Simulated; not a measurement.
Gd under changes of volume

One of the cells (33.215 Å³/atom); the others are scaled copies at fixed shape and fractional positions:

```
Gd
1.0
    -2.02500    2.02500    2.02500
     2.02500   -2.02500    2.02500
     2.02500    2.02500   -2.02500
Gd
1
Direct
  0.00000 0.00000 0.00000
```

This isn't the form of Gd at room conditions, which is hcp.

```yaml
Program: an electronic-structure code
Functional: r2SCAN
Potentials_or_basis: all-electron LAPW, scalar-relativistic
Cutoff: 163 eV (chosen from the basis error)
Basis_error_allowed: 0.001 eV/atom
k_mesh: 9 × 9 × 9
Occupations: fermi-dirac, width 0.05 eV
Spin: collinear spin, ferromagnetic start
Starting_moments: "[7.0] μB"
```

| volume (Å³/atom) | energy over the lowest point (meV/atom) | pressure (GPa) | moment (μB per cell) |
| --- | --- | --- | --- |
| 31.222 | ? | ? | ? |
| 31.886 | 8.44 | 1.9 | 7.98 |
| 32.551 | 2.61 | 1.1 | 7.98 |
| 33.215 | 0.00 | 0.4 | 7.99 |
| 33.879 | 0.23 | -0.2 | 8.03 |
| 34.544 | 2.24 | -0.7 | 8.08 |
| 35.208 | 5.85 | -1.2 | 8.11 |

Question: What does the run at 31.222 Å³/atom give?

Answer: Energy over the lowest point 17.78 meV/atom; pressure 2.7 GPa; moment 7.98 μB per cell.

Worked out: A Birch-Murnaghan fit of order 3 (a polynomial in V^(-2/3)) to the other rows has its minimum at 33.51 Å³/atom with B0 = V·E''(V) = 28 GPa (rough, since the energies scatter). It gives 18.51 meV/atom at 31.222 Å³/atom, against the run's 17.78, and -dE/dV = 3.0 GPa, against 2.7. A parabola through the other rows of the moment, of slope -0.0158 μB per Å³/atom there, extrapolates to 7.98 μB, against the run's 7.98.

Energies are extrapolated to zero smearing.

Caveats: an open f shell can end in a state above the lowest.

Time and hardware: 7 timed runs behind this (r2SCAN single point) took 9.9 to 11 s of wall time each (median 10 s), on 2 threads of Arm Neoverse V2. Launch command: `dft run input.yaml --threads 2 --pin off --max-ram 6144MiB --backend cpu --events-out ev --progress --plain --runs-dir out`. The hosts were shared, so the times are rough. The program was a development build.
